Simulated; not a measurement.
# TiO2: stress in a strained cell, part 2 of 2

Aim: deform TiO2 (equal xx and yy strain of +3 %) and compute stress, forces and field gradients with LAPW, PAW and all-electron datasets made for the crystal.

DFT LDA; a database cell (COD). «Crystal datasets» are all-electron PAW datasets made for this crystal. The steps go on from the part before.

## 5. All-electron PAW on datasets made for the crystal

The input, input.yaml:

```yaml
crystal:
  lattice:
    - [-1.949275, 1.949275, 4.757]
    - [1.949275, -1.949275, 4.757]
    - [1.949275, 1.949275, -4.757]
  atoms:
    - { symbol: Ti, position: [0.0, 0.0, 0.0] }
    - { symbol: Ti, position: [0.75, 0.25, 0.5] }
    - { symbol: O, position: [0.2066, 0.2066, 0.0] }
    - { symbol: O, position: [0.9566, 0.4566, 0.5] }
    - { symbol: O, position: [0.5434, 0.0434, 0.5] }
    - { symbol: O, position: [0.7934, 0.7934, 0.0] }
kpoints:
  mp_grid: { grid: [13, 13, 13] }
scf:
  occupations: { method: fermi_dirac, width: 0.08 }
hamiltonian:
  xc: lda
  pseudopotentials: { kind: all_electron, datasets: crystal }
output:
  forces: true
  stress: true
  eigenvalues: true
  efg: { contact_densities: true }
```

Command:

```console
$ dft run input.yaml --threads 2 --pin off --max-ram 8192MiB --backend cpu --events-out ev --progress --plain --runs-dir out
```

Output:

```text
hamiltonian.pseudopotentials.datasets: crystal makes datasets for this crystal and solves the spheres of its atoms anew in each pass: cutoff 460.0 eV, the density's 1840.0 eV; for an error of 0.50 meV an atom under PBE, 3.0 meV for the cell; an energy difference from a run of another recipe may be off by several times the error for the cell, under r2SCAN by more, where some 0.1 meV an atom stays at smaller errors; O in spheres of 0.910 Å, 6 of its electrons in bands; Ti in spheres of 1.048 Å, 12 of its electrons in bands
Engine: dft
Pseudopotentials: kind: all_electron
Pseudopotential: Ti, paw, valence charge 12, recommended cutoff 460 eV (normal), Koelling and Harmon's equation, gaussian nucleus
Pseudopotential: O, paw, valence charge 6, recommended cutoff 460 eV (normal), Koelling and Harmon's equation, gaussian nucleus
Functional definition: SPW92
  exchange = slater_x
  correlation = pw_c
Crystal: 6 atoms, lattice volume = 72.300 Å³
Basis set: ecut = 460 eV, 1637 PW (Γ)
Bands: 30, of which v1, the nominal top of the filled ones, is band 24 counted from 1 (23 counted from 0)
Symmetry: 16 space group operations
Space group: I41/amd (ITA 141), of the structure as read, at distance tolerance 4.2e-5 Å
k-points: 196 of 2197
Non-local potential: Ti, projectors of the file, l = 0: 2, l = 1: 3, l = 2: 2
Non-local potential: O, projectors of the file, l = 0: 1, l = 1: 2
PAW form: soft (Blöchl's): semilocal exchange-correlation on the pseudo side does not see the compensation charge
PAW one-centre angular grid: Ti, 590 points (default); XC on its mesh's 1861 points in the sphere
PAW one-centre angular grid: O, 110 points (default); XC on its mesh's 1913 points in the sphere
Initial density: superposition of atomic densities (neutral atoms: chi_scale 0, normalization atom)
Initial wavefunctions: pseudopotential atomic-orbital guess
Functional: x = slater, c = lda
iter 1 solved again at ethr=8.00e-2 eV; its pass at ethr=1.00e-1 eV (dr2=3.84e1 eV) is discarded
SCF iter   1: F=—  HF=-54530.592395 eV  |F-HF|=—  |Δ(HF+E_count)|=         —  Δρ=2.28e-1  dr2=3.82e1  ethr=8.00e-2  ⟨swp⟩=2.0  Hψ=27700  notcnv=0
preconditioner: auto → none  [insulator: Δε(μ)=6.005 eV  Ē_g=18.744 eV  σ=0.080 eV  W_gap=1.00  n_scr=14 (ndim 8)  ℏωp=29.0 eV  f_vac=0.000  D(μ)=0.00/eV (n_scr^D=0)  ε∞_Penn≈3.4]
SCF iter   2: F=—  HF=-54538.696242 eV  |F-HF|=—  |Δ(HF+E_count)|=    8.10e0  Δρ=5.88e-1  dr2=2.61e2  ethr=7.95e-2  ⟨swp⟩=4.3  Hψ=18263  notcnv=0  recentre
SCF iter   3: F=—  HF=-54524.822484 eV  |F-HF|=—  |Δ(HF+E_count)|=    1.39e1  Δρ=1.34e-1  dr2=1.45e1  ethr=7.95e-2  ⟨swp⟩=4.2  Hψ=17943  notcnv=0
SCF iter   4: F=—  HF=-54521.949567 eV  |F-HF|=—  |Δ(HF+E_count)|=    2.87e0  Δρ=5.43e-2  dr2=2.49e0  ethr=3.02e-2  ⟨swp⟩=3.0  Hψ=12153  notcnv=0
SCF iter   5: F=—  HF=-54521.915088 eV  |F-HF|=—  |Δ(HF+E_count)|=   3.45e-2  Δρ=5.03e-2  dr2=2.14e0  ethr=5.20e-3  ⟨swp⟩=4.1  Hψ=17865  notcnv=0
SCF iter   6: F=—  HF=-54521.702393 eV  |F-HF|=—  |Δ(HF+E_count)|=   2.13e-1  Δρ=3.19e-2  dr2=8.66e-1  ethr=4.46e-3  ⟨swp⟩=2.0  Hψ=11760  notcnv=0
SCF iter   7: F=—  HF=-54521.596533 eV  |F-HF|=—  |Δ(HF+E_count)|=   1.06e-1  Δρ=1.03e-2  dr2=8.73e-2  ethr=1.80e-3  ⟨swp⟩=3.1  Hψ=14222  notcnv=0
SCF iter   8: F=—  HF=-54521.586733 eV  |F-HF|=—  |Δ(HF+E_count)|=   9.80e-3  Δρ=6.65e-3  dr2=3.71e-2  ethr=1.82e-4  ⟨swp⟩=2.1  Hψ=11010  notcnv=0
SCF iter   9: F=—  HF=-54521.582321 eV  |F-HF|=—  |Δ(HF+E_count)|=   4.41e-3  Δρ=3.09e-3  dr2=8.14e-3  ethr=7.73e-5  ⟨swp⟩=3.0  Hψ=11595  notcnv=0
iter 10 solved again at ethr=1.32e-7 eV; its pass at ethr=1.70e-5 eV (dr2=6.32e-5 eV) is discarded
SCF iter  10: F=—  HF=-54521.583217 eV  |F-HF|=—  |Δ(HF+E_count)|=   8.96e-4  Δρ=3.64e-4  dr2=5.40e-5  ethr=1.32e-7  ⟨swp⟩=3.1  Hψ=27892  notcnv=0
eigensolver tolerance schedule: the retry pair's looser diagonalisation over-reported the residual by 0.17 of it (diagonalisation noise at 0.17 of the residual, at the tolerance the schedule requests for it); recorded, not acted on — ethr = c·dr2/N_el stays at c = 1.0e-1
SCF iter  11: F=—  HF=-54521.583210 eV  |F-HF|=—  |Δ(HF+E_count)|=   6.65e-6  Δρ=3.52e-5  dr2=4.00e-7  ethr=1.13e-7  ⟨swp⟩=3.2  Hψ=11619  notcnv=0
SCF iter  12: F=—  HF=-54521.583210 eV  |F-HF|=—  |Δ(HF+E_count)|=   1.84e-8  Δρ=1.89e-5  dr2=1.84e-7  ethr=8.32e-10  ⟨swp⟩=3.9  Hψ=15650  notcnv=0
SCF iter  13: F=-54521.583210 eV  HF=-54521.583210 eV  |F-HF|=3.60e-8  |Δ(HF+E_count)|=   3.31e-8  Δρ=7.80e-6  dr2=4.18e-8  ethr=3.83e-10  ⟨swp⟩=2.5  Hψ=10702  notcnv=0
SCF 1 converged in 13 iterations: F = -54521.583217 eV  dr2 = 4.18e-8
  Residual-converged pass: ⟨swp⟩=4.1  Hψ=16991  notcnv=0  max |occ|·‖R‖ = 6.6e-6 eV (tolerance 6.7e-6 eV)  dr2=3.07e-8  dr2_onsite=1.10e-8  max |Δocc| = 3.3e-10
SCF converged after 13 iterations
Free energy (F): -54521.583217 eV
Harris-Foulkes:  -54521.583217 eV  (|F-HF|=3.60e-8)
Internal energy: -54521.583217 eV  (E = F + TS)
E sigma→0 (E₀):  -54521.583217 eV
Entropy (-TS):   -0.000000 eV (-0.000 meV/atom)
Past the cutoff: the bands carry plane waves up to 1.75 times it, of which those up to 1.5 times it add -0.000169 eV an atom, each by itself; the spheres take 0.000147 eV an atom off the energy for waves past 1.75 times it
By the cutoff:   a pressure is off by up to 0.006 GPa (1.2 times the spheres' own share and the shells' term, over an atom's volume, and 0.004 GPa: a bound that held against runs at twice the plane waves)
Past the cutoffs: a stress includes 0.0017 GPa for waves and charges beyond them, in addition to the slope of what the spheres take
In the spheres:  the bands' charges fall short by 3.5e-7 e at most (sound up to 1e-3)
Fermi energy:    7.410202 eV
--- Per-component energies (eV) ---
  The terms above E_closure are by the made datasets' own strengths, without shells solved beside the bands.
--- Forces (eV/Å), atoms counted from 1 ---
  atom   1  Ti     0.00000000     0.00000000     0.00000000
  atom   2  Ti     0.00000000     0.00000000     0.00000000
  atom   3  O      0.00000000    -0.00000000     0.03578662
  atom   4  O      0.00000000     0.00000000     0.03578662
  atom   5  O      0.00000000    -0.00000000    -0.03578662
  atom   6  O     -0.00000000    -0.00000000    -0.03578662
  max |Σ_I F_I| component: 4.34e-19 eV/Å
--- Stress (GPa, compression-positive) ---
      -18.512994       0.000000       0.000000
        0.000000     -18.512994      -0.000000
        0.000000      -0.000000     -11.022465
  P = ⅓ Tr σ = -16.0162 GPa (-160.162 kbar)
--- PAW observables at the nuclei: V_zz in 10²¹ V/m², potentials from the cell's mean, atoms counted from 1 ---
  atom   1  Ti V_zz =    -2.930338   η = 0.0000   by run symmetry: allowed
            electrostatic potential = -2521.197367 V   contact ρ = 56472.233137 e/Å³
  atom   2  Ti V_zz =    -2.930338   η = 0.0000   by run symmetry: allowed
            electrostatic potential = -2521.197367 V   contact ρ = 56472.233137 e/Å³
  atom   3  O  V_zz =    +1.996590   η = 0.4315   by run symmetry: allowed
            electrostatic potential = -619.933826 V   contact ρ = 2125.863748 e/Å³
  atom   4  O  V_zz =    +1.996590   η = 0.4315   by run symmetry: allowed
            electrostatic potential = -619.933826 V   contact ρ = 2125.863748 e/Å³
  atom   5  O  V_zz =    +1.996590   η = 0.4315   by run symmetry: allowed
            electrostatic potential = -619.933826 V   contact ρ = 2125.863748 e/Å³
  atom   6  O  V_zz =    +1.996590   η = 0.4315   by run symmetry: allowed
            electrostatic potential = -619.933826 V   contact ρ = 2125.863748 e/Å³
--- Band table (eV; the first three rows and the last of 196) ---
  k-point 0: bands = ["-49.5188", "-49.4641", "-26.2752", "-26.0482", "-26.0482", "-25.9789", "-25.9789", "-25.9237", "-10.7694", "-9.7291", "-9.6062", "-9.2406", "2.5432", "2.5432", "2.5950", "3.2439", "4.2808", "4.3247", "4.3247", "5.7133", "5.7133", "5.7151", "5.9621", "5.9621", "8.2709", "9.0344", "10.0916"]
  k-point 1: bands = ["-49.5178", "-49.4647", "-26.2744", "-26.0585", "-26.0504", "-25.9834", "-25.9784", "-25.9203", "-10.7196", "-9.7026", "-9.5875", "-9.2309", "2.4322", "2.4970", "2.5838", "3.2415", "4.2267", "4.3477", "4.3894", "5.5692", "5.5802", "5.6777", "5.7228", "6.0292", "8.5192", "9.0682", "9.8352"]
  k-point 2: bands = ["-49.5150", "-49.4666", "-26.2718", "-26.0846", "-26.0564", "-25.9960", "-25.9768", "-25.9142", "-10.5770", "-9.6311", "-9.5343", "-9.2046", "2.1869", "2.3808", "2.5493", "3.2631", "3.9885", "4.4458", "4.4564", "5.0622", "5.1980", "5.3098", "5.7920", "6.1146", "9.0336", "9.1210", "9.4677"]
  k-point 195: bands = ["-49.4918", "-49.4910", "-26.1165", "-26.1045", "-26.0695", "-26.0602", "-25.9570", "-25.9566", "-10.1716", "-10.1420", "-9.5249", "-9.5101", "2.5061", "2.6339", "2.9030", "2.9151", "4.2839", "4.3513", "5.0836", "5.1542", "5.2083", "5.2393", "6.1556", "6.1772", "8.6722", "8.7537", "9.8108"]
```

Run time: 53 s. Hardware: 2 threads of Intel Xeon Platinum 8488C (Sapphire Rapids), shared host; peak memory 2 GiB.

Result: pressure -16.02 GPa; gap on the k mesh 1.93 eV (an odd mesh misses the zone boundary); largest force 0.036 eV/Å; Vzz Ti1 -2.93 (η = 0.00), O3 2.00 (η = 0.43) (10²¹ V/m²).

## 6. Side by side

Stress (GPa, compression positive):

```
          method      xx      yy      zz    yz    xz    xy
            LAPW  -18.51  -18.51  -11.02  0.00  0.00  0.00
             PAW  -18.68  -18.68  -11.22  0.00  0.00  0.00
crystal datasets  -18.51  -18.51  -11.02  0.00  0.00  0.00
```

Forces (eV/Å):

```
atom  LAPW x  LAPW y  LAPW z  PAW x  PAW y   PAW z  crystal datasets x  crystal datasets y  crystal datasets z
 Ti1   0.000   0.000   0.000  0.000  0.000   0.000               0.000               0.000               0.000
 Ti2   0.000   0.000   0.000  0.000  0.000   0.000               0.000               0.000               0.000
  O3   0.000   0.000   0.036  0.000  0.000   0.028               0.000               0.000               0.036
  O4   0.000   0.000   0.036  0.000  0.000   0.028               0.000               0.000               0.036
  O5   0.000   0.000  -0.036  0.000  0.000  -0.028               0.000               0.000              -0.036
  O6   0.000   0.000  -0.036  0.000  0.000  -0.028               0.000               0.000              -0.036
```

```
          method  pressure (GPa)  gap on the k mesh (eV)  largest force (eV/Å)  Vzz Ti1 (10²¹ V/m²)  Vzz O3 (10²¹ V/m²)  SCF cycles, all passes
            LAPW          -16.02                    1.93                 0.036                    –                   –                       9
             PAW          -16.19                    1.93                 0.028                -2.95                2.09                       9
crystal datasets          -16.02                    1.93                 0.036                -2.93                2.00                      13
```

## 7. What came out

This closing draws on all 2 parts.

```
                                 quantity                                                 value
                                 pressure  LAPW -16.02, PAW -16.19, crystal datasets -16.02 GPa
largest shear or deviatoric stress (LAPW)                                              4.99 GPa
```

The largest part of the stress beyond the pressure is 4.99 GPa in size, in the zz component; the atoms are carried along and not relaxed. No run of the undeformed cell stands beside it, so the pressure holds what the given cell had before the change. PAW: stress within 0.20 GPa of LAPW, forces within 7 meV/Å. Crystal datasets: stress within 0.01 GPa of LAPW, forces within 1 meV/Å.
